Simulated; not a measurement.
# C (P6_3/mmc): an equation of state far from equilibrium, part 4 of 4

How does C (P6_3/mmc) respond to strong compression and slight expansion? Whether the element takes this structure at low temperature is a separate question.

DFT PBE, scalar-relativistic, plane waves, PAW.

### Step 7. Volume × 0.8

A COD entry behind a cell of this session may itself be a prediction, so a difference from it is no test against experiment.

input.yaml

```yaml
crystal:
  lattice:
    - [2.3300841409, 0.0, 0.0]
    - [-1.1650420704, 2.017912059, 0.0]
    - [0.0, 0.0, 3.8855126431]
  atoms:
    - { symbol: C, position: [0.3333333333, 0.6666666667, 0.0633976525] }
    - { symbol: C, position: [0.6666666667, 0.3333333333, 0.5633976525] }
    - { symbol: C, position: [0.3333333333, 0.6666666667, 0.4366023475] }
    - { symbol: C, position: [0.6666666667, 0.3333333333, 0.9366023475] }
basis:
  ecutwfc: 420
  ecutrho_ratio: 4
kpoints:
  mp_grid: { grid: [18, 18, 10] }
hamiltonian:
  xc: pbe
scf:
  occupations: { method: gaussian, width: 0.05 }
output:
  forces: true
  stress: true
  eigenvalues: true
relax:
  f_tol: 0.01
  max_steps: 40
  cell: { stress_tol: 0.1, fix: [volume] }
```

On the command line:

```
$ dft run input.yaml --threads 1 --pin off --max-ram 2560MiB --backend cpu --events-out ev --progress --plain --runs-dir out
```

The program printed:

```text
Warning: RAYON_NUM_THREADS=1 ignored (pool sized by the plan → 1); use --threads N
Engine: dft, x86_64-unknown-linux-gnu
Pseudopotentials: kind: paw
Pseudopotential: C, paw, valence charge 4, recommended cutoff 420 eV (normal), C.paw
Functional definition: PBE
  parameter kappa = 0.804
  parameter beta = 0.06672455060314922
  exchange = pbe_x(kappa = kappa, mu = beta*pi^2/3)
  correlation = pbe_c(beta = beta)
Crystal: 4 atoms, lattice volume = 18.269 Å³
Basis set: ecut = 420 eV, 361 PW (Γ), exchange–correlation on 32×32×54 points (8 copies of the dense FFT grid, shifted against one another)
Bands: 12, of which v1, the nominal top of the filled ones, is band 8 counted from 1 (7 counted from 0)
Symmetry: 24 space group operations
Space group: P63/mmc (ITA 194), of the structure as read, at distance tolerance 2.6e-5 Å
k-points: 222 of 3240
Non-local potential: C, projectors of the file, l = 0: 2, l = 1: 2, l = 2: 1
PAW form: soft (Blöchl's): semilocal exchange-correlation on the pseudo side does not see the compensation charge
PAW one-centre angular grid: C, 110 points (default); XC on 64 Gauss nodes
Initial density: superposition of atomic densities (neutral atoms: chi_scale 0, normalization atom), corrected by the library's trained network
Initial wavefunctions: pseudopotential atomic-orbital guess
Functional: x = pbe(κ = 0.804, μ = 0.2195149727645171), c = pbe(β = 0.06672455060314922)
SCF iter   1: F=—  HF=-1001.402159 eV  |F-HF|=—  |Δ(HF+E_count)|=         —  Δρ=1.56e-2  dr2=2.38e-2  ethr=1.77e-3  ⟨swp⟩=5.8  Hψ=16040  notcnv=0
preconditioner: auto → none  [insulator: Δε(μ)=2.317 eV  Ē_g=19.514 eV  σ=0.050 eV  W_gap=1.00  n_scr=2 (ndim 8)  ℏωp=34.8 eV  f_vac=0.000  D(μ)=0.00/eV (n_scr^D=0)  ε∞_Penn≈4.2]
SCF iter   2: F=—  HF=-1001.393908 eV  |F-HF|=—  |Δ(HF+E_count)|=   8.25e-3  Δρ=6.02e-3  dr2=3.01e-3  ethr=1.49e-4  ⟨swp⟩=2.3  Hψ=5607  notcnv=0
SCF iter   3: F=—  HF=-1001.393137 eV  |F-HF|=—  |Δ(HF+E_count)|=   7.72e-4  Δρ=6.15e-4  dr2=1.36e-5  ethr=1.88e-5  ⟨swp⟩=2.7  Hψ=4551  notcnv=0
SCF iter   4: F=—  HF=-1001.393161 eV  |F-HF|=—  |Δ(HF+E_count)|=   2.40e-5  Δρ=5.12e-5  dr2=3.80e-7  ethr=8.49e-8  ⟨swp⟩=2.4  Hψ=4463  notcnv=0
iter 5 did not close the SCF: its close was put off for the readings that it lacked (scf_convergence_deferred on its scf_iter line)
SCF iter   5: F=-1001.393160 eV  HF=-1001.393160 eV  |F-HF|=1.55e-9  |Δ(HF+E_count)|=   1.21e-7  Δρ=1.35e-5  dr2=2.46e-8  ethr=2.37e-9  ⟨swp⟩=2.2  Hψ=4450  notcnv=0
SCF iter   6: F=-1001.393160 eV  HF=-1001.393160 eV  |F-HF|=9.05e-11  |Δ(HF+E_count)|=   1.25e-9  Δρ=1.01e-6  dr2=6.23e-11  ethr=1.54e-10  ⟨swp⟩=2.2  Hψ=9851  notcnv=0
SCF 1 converged in 6 iterations: F = -1001.393160 eV  dr2 = 6.23e-11
relax step   1: F+E_penalty+E_count = -1001.39316047 eV  Δ(F+E_penalty+E_count) = +0.000e0 eV  max|allowed force component| = 6.740e-2 eV/Å  Δτ_max = 0.0000 Å  P = +145.076 GPa  Ω = 18.269 Å³  fix = [volume]  reactions: volume +145.076 GPa  (6 SCF iters, dr2 threshold 1.00e-7 eV, accepted)
[... 7 lines left out ...]
relax step   2: F+E_penalty+E_count = -1001.39327015 eV  Δ(F+E_penalty+E_count) = -1.097e-4 eV  max|allowed force component| = 3.464e-2 eV/Å  Δτ_max = 0.0004 Å  P = +145.043 GPa  Ω = 18.269 Å³  energy of the carried Pulay correction = +7.894e-16 eV  fix = [volume]  reactions: volume +145.043 GPa  (2 SCF iters, dr2 threshold 4.00e-7 eV, accepted)
[... 14 lines left out ...]
relax step   4: F+E_penalty+E_count = -1001.39326710 eV  Δ(F+E_penalty+E_count) = +2.423e-5 eV  max|allowed force component| = 3.321e-3 eV/Å  Δτ_max = 0.0000 Å  P = +145.028 GPa  Ω = 18.269 Å³  fix = [volume]  reactions: volume +145.028 GPa  stress off target by 2.75e-2 GPa on what of the cell is left free  SCF on the basis re-selected at this cell (its energy is not comparable with the rows above)  (3 SCF iters)
[... 1 line left out ...]
SCF converged after 3 iterations
Free energy (F): -1001.393267 eV
Harris-Foulkes:  -1001.393267 eV  (|F-HF|=2.27e-13)
Internal energy: -1001.393267 eV  (E = F + TS)
E sigma→0 (E₀):  -1001.393267 eV
Fermi energy:    19.193081 eV
--- Per-component energies (eV) ---
  E_band       = 114.373320
  E_kinetic    = 401.808292
  E_local      = -215.333094  (includes V_loc(G=0)·N_el)
  E_nonlocal   = 113.476983
  E_hartree    = 48.709595
  E_xc         = -203.138584
  E_vxc        = -252.750700  (∫ρ·V_xc dr)
  E_paw        = -399.814956  (= ΣΔE_a)
  E_vpaw       = -30.247400  (= ΣTr[D̂ρ^β])
  E_aug_tail   = 0.000031  (compensation charges beyond the density's cutoff)
  E_ewald      = -747.101533
  E_smearing   = -0.000000  (= −TS)
  E_closure    = -0.000000  (closes the sum)
  Σ components = -1001.393267   (vs F -1001.393267, Δ=0.00e0)
--- Forces (eV/Å), atoms counted from 1 ---
  atom   1  C      0.00000000     0.00000000     0.00332101
  atom   2  C     -0.00000000    -0.00000000     0.00332101
  atom   3  C      0.00000000     0.00000000    -0.00332101
  atom   4  C     -0.00000000    -0.00000000    -0.00332101
  max |Σ_I F_I| component: 9.25e-18 eV/Å
--- Stress (GPa, compression-positive) ---
      145.041670      -0.000000      -0.000000
       -0.000000     145.041670       0.000000
       -0.000000       0.000000     145.000417
  P = ⅓ Tr σ = 145.0279 GPa (1450.279 kbar)
--- Band table (eV; the first three rows and the last of 222) ---
  k-point 0: bands = ["-7.0648", "-0.1878", "1.4469", "14.2131", "14.2131", "17.1739", "18.0454", "18.0454", "23.2945", "23.2945", "23.9099", "28.9135"]
  k-point 1: bands = ["-6.9872", "-1.0095", "2.4013", "14.2766", "14.2766", "16.6196", "17.8856", "17.8856", "23.4616", "23.4616", "24.2625", "28.7507"]
  k-point 2: bands = ["-6.7548", "-2.2024", "3.9890", "14.4685", "14.4685", "15.2470", "17.4658", "17.4658", "23.9100", "23.9100", "25.0505", "28.2956"]
  k-point 221: bands = ["2.9442", "2.9442", "3.5138", "3.5138", "6.0794", "6.0794", "12.6220", "12.6220", "26.9664", "26.9664", "27.4506", "27.4506"]
--- Relaxed structure (3 steps of the walk, 3 accepted, 1 SCFs on fresh bases) ---
  F+E_penalty+E_count = -1001.39326710 eV   max|allowed force component| = 3.321e-3 eV/Å   (the final SCF, on the basis selected at the relaxed cell)
  cell:  # Å, volume = 18.2693 Å³
    - [2.3294363406103225, -2.8859471195261764e-11, 0.0]
    - [-1.164718170280168, 2.0173510474816294, 0.0]
    - [0.0, 0.0, 3.887674012538599]
  atoms:
    - { symbol: C, position: [0.33333333333333326, 0.6666666666666665, 0.06357855731619749] }
    - { symbol: C, position: [0.6666666666666666, 0.3333333333333332, 0.5635785573161974] }
    - { symbol: C, position: [0.33333333333333326, 0.6666666666666665, 0.43642144268380256] }
    - { symbol: C, position: [0.6666666666666666, 0.3333333333333332, 0.9364214426838027] }
```

Wall time 8.6 s (1 thread of Intel Xeon Platinum 8488C (Sapphire Rapids), shared host); peak memory 0.48 GiB.

How the relaxation went:

```
step  energy from step 1 (meV/atom)  largest force component (eV/Å)  pressure (GPa)  volume (Å³/atom)
   1                            0.0                           0.067          145.08             4.567
   2                            0.0                           0.035          145.04             4.567
   3                            0.0                           0.003          145.03             4.567
   4                            0.0                           0.003          145.03             4.567
```

Step 1 is the start. Step 4 repeats the geometry before it on a plane-wave basis chosen anew for the final cell, which leaves the energy as it was. The run keeps the 24 symmetry operations that it found, so it can't reach a distortion that breaks them.

Read off: volume 4.567 Å³/atom, pressure 145.03 GPa, gap on the mesh 2.30 eV.

### Step 8. All volumes together

```
volume (Å³/atom)  energy above the lowest (meV/atom)  pressure (GPa)  gap on the mesh (eV)  space group
           4.567                               435.0           145.0                  2.30     P6_3/mmc
           4.796                               258.6           103.8                  2.56     P6_3/mmc
           5.024                               135.5            70.0                  2.79     P6_3/mmc
           5.252                                56.3            42.1                  3.00     P6_3/mmc
           5.481                                13.2            19.1                  3.19     P6_3/mmc
           5.709                                 0.0             0.0                  3.35     P6_3/mmc
           5.938                                11.6           -15.8                  3.51     P6_3/mmc
```

### Step 9. Results

The summary covers parts 1 to 4.

```
         quantity               value
range of pressure  -15.8 to 145.0 GPa
         V0 (fit)        5.71 Å³/atom
         B0 (fit)             434 GPa
        B0′ (fit)                3.65
```

A third-order Birch-Murnaghan fit follows the points with an rms miss of 0.02 meV/atom. Shape and atoms relax at each volume. Other structures may be lower in enthalpy at these pressures.
